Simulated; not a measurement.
**Rn³⁺ in [Hg] 6p3: an all-electron calculation**

Wanted: eigenvalues, radial structure and energy terms of the radon ion Rn3+.

The numbers are computed with a radial shooting solver on a logarithmic mesh, Libxc functionals (Dirac Kohn-Sham, LDA (Slater exchange, Perdew-Wang correlation), spin-unpolarised, spherical densities, point nucleus; open shells are shared between the two j in proportion to 2j + 1), except any that are marked as measured or tabulated.

**1. The system**

| Quantity | Value |
| --- | --- |
| element | radon (Z = 86) |
| charge | +3 |
| electrons | 83 |
| configuration | [Hg] 6p3 |

The outer shells:

Rn³⁺
```
[Hg] core
6p [↑ ][↑ ][↑ ]
```

In the logs a row gives level, spin channel, occupation and eigenvalue; Etot, Ekin, Encl (electron-nucleus), Eh (Hartree) and Exc are energies, all in hartree; err is the last residual, it the number of iterations.

**2. Self-consistent calculation**

Input:

```text
Z 86
configuration [Hg] 6p3 7s0 5f0 6d0 7p0
relativity Dirac
functional lda,pw
spin unpolarised
j_filling average
nucleus point
c 137.035999084
```

Log:

```text
1s1/2   1   2.0000       -3616.58925268
2s1/2   1   2.0000        -658.91648228
2p1/2   1   2.0000        -634.03317951
2p3/2   1   4.0000        -533.01405650
3s1/2   1   2.0000        -162.43218460
3p1/2   1   2.0000        -151.15138463
3p3/2   1   4.0000        -128.30654316
3d3/2   1   4.0000        -109.98993408
3d5/2   1   6.0000        -105.20544916
4s1/2   1   2.0000         -39.57051853
4p1/2   1   2.0000         -34.60568149
4p3/2   1   4.0000         -28.85338387
4d3/2   1   4.0000         -20.81901285
4d5/2   1   6.0000         -19.74759047
4f5/2   1   6.0000          -9.24772130
4f7/2   1   8.0000          -8.98873296
5s1/2   1   2.0000          -8.54281146
5p1/2   1   2.0000          -6.73852252
5p3/2   1   4.0000          -5.52443996
5d3/2   1   4.0000          -2.93897935
5d5/2   1   6.0000          -2.77379750
6s1/2   1   2.0000          -1.88103301
6p1/2   1   1.0000          -1.41397787
6p3/2   1   2.0000          -1.23369980
7s1/2   1   0.0000          -0.67447708
5f5/2   1   0.0000          -0.55200787
5f7/2   1   0.0000          -0.54514781
6d3/2   1   0.0000          -0.69165194
6d5/2   1   0.0000          -0.67374356
7p1/2   1   0.0000          -0.53727687
7p3/2   1   0.0000          -0.49117589
Etot -23606.69046559199
Ekin 28015.592675008505
Encl -60108.46312454046
Eh 8897.109686747823
Exc -410.92970280785755
err 1.4214505625255404e-08
it 14
```

**3. Shells**

From the orbitals of this run (lengths in bohr):

```csv
level,occupation,energy (eV),<r>,outermost maximum (interpolated),90 % within,nodes
1s1/2,2,-98412,0.01504,0.00912,0.0277,0
2s1/2,2,-17930.0,0.06252,0.0537,0.0984,1
2p1/2,2,-17252.9,0.05104,0.0389,0.0858,0
2p3/2,4,-14504.1,0.06047,0.0471,0.0982,0
3s1/2,2,-4420.0,0.1626,0.151,0.240,2
3p1/2,2,-4113.0,0.1533,0.140,0.231,1
3p3/2,4,-3491.4,0.1704,0.157,0.255,1
3d3/2,4,-2993.0,0.1475,0.121,0.229,0
3d5/2,6,-2862.8,0.1527,0.126,0.236,0
4s1/2,2,-1076.8,0.3566,0.338,0.511,3
4p1/2,2,-941.67,0.3564,0.335,0.517,2
4p3/2,4,-785.14,0.3919,0.368,0.567,2
4d3/2,4,-566.51,0.3926,0.357,0.584,1
4d5/2,6,-537.36,0.4036,0.367,0.599,1
4f5/2,6,-251.64,0.4044,0.318,0.635,0
4f7/2,8,-244.60,0.4102,0.323,0.644,0
5s1/2,2,-232.46,0.7686,0.720,1.09,4
5p1/2,2,-183.36,0.8101,0.748,1.16,3
5p3/2,4,-150.33,0.8946,0.822,1.28,3
5d3/2,4,-79.974,1.052,0.920,1.55,2
5d5/2,6,-75.479,1.085,0.947,1.60,2
6s1/2,2,-51.186,1.774,1.62,2.52,5
6p1/2,1,-38.476,2.006,1.80,2.88,4
6p3/2,2,-33.571,2.219,2.00,3.18,4
6d3/2,0,-18.821,3.020,2.68,4.37,3
7s1/2,0,-18.353,3.766,3.58,5.28,6
6d5/2,0,-18.333,3.094,2.76,4.47,3
5f5/2,0,-15.021,2.390,1.76,3.88,1
5f7/2,0,-14.834,2.433,1.81,3.94,1
7p1/2,0,-14.620,4.305,4.09,6.06,5
7p3/2,0,-13.366,4.651,4.45,6.54,5
```

Radial density 4πr²ρ:

```csv
r (bohr),4πr²ρ (e/bohr)
0.000687,9.573
0.00110,18.58
0.00175,34.17
0.00281,59.34
0.00450,92.43
0.00722,121.8
0.0116,127.4
0.0186,114.1
0.0297,133.2
0.0477,163.4
0.0764,131.9
0.123,155.2
0.195,104.4
0.312,107.4
0.501,55.89
0.803,29.43
1.29,12.01
2.06,3.718
3.31,0.4666
```

Radial Coulomb (F) and exchange (G) integrals, eV:

```csv
integral,shells,value
F0,"6p3/2, 6p3/2",11.031
F2,"6p3/2, 6p3/2",6.076
F0,"6p3/2, 6p1/2",11.554
F2,"6p3/2, 6p1/2",6.275
G0,"6p3/2, 6p1/2",11.044
G2,"6p3/2, 6p1/2",6.120
F0,"6p3/2, 6s1/2",12.106
G1,"6p3/2, 6s1/2",7.316
F0,"6p3/2, 5d5/2",13.431
F2,"6p3/2, 5d5/2",4.437
```

X-ray form factor f at sin θ/λ (1/Å): 0.05: 82.13, 0.15: 76.26, 0.25: 68.35, 0.4: 57.64, 0.6: 46.61, 1: 32.38, 1.5: 21.70.

**4. What came out**

| quantity | value |
| --- | --- |
| total energy | -23606.6905 hartree |
| exchange-correlation share of it | 1.74 % |
| −T/E | 1.1868 |
| highest occupied level | 6p3/2, -33.571 eV |
| most extended occupied level | 6p3/2, <r> = 2.22 bohr |
| radius at density 0.001 e/bohr³ | 3.77 bohr |
| maxima of the radial density | 4 |
| ionisation energy, NIST | 37 (theory) eV |

**Reading.** 6 principal shells are occupied and 4 maxima appear in the radial density; where shells overlap, one shows as a shoulder or not at all. Relativity lifts −T/E to 1.187. Minus the highest eigenvalue, 33.571 eV, is 91 % of the tabulated ionisation energy (37 eV). Spin polarisation and multiplet splitting are left out. Sharing an open shell by 2j + 1 raises it above the true ground level by a part of the spin-orbit splitting, which enters the differences from NIST.

Cost: the run behind this took 0.23 s of wall time on one thread (processor not recorded).
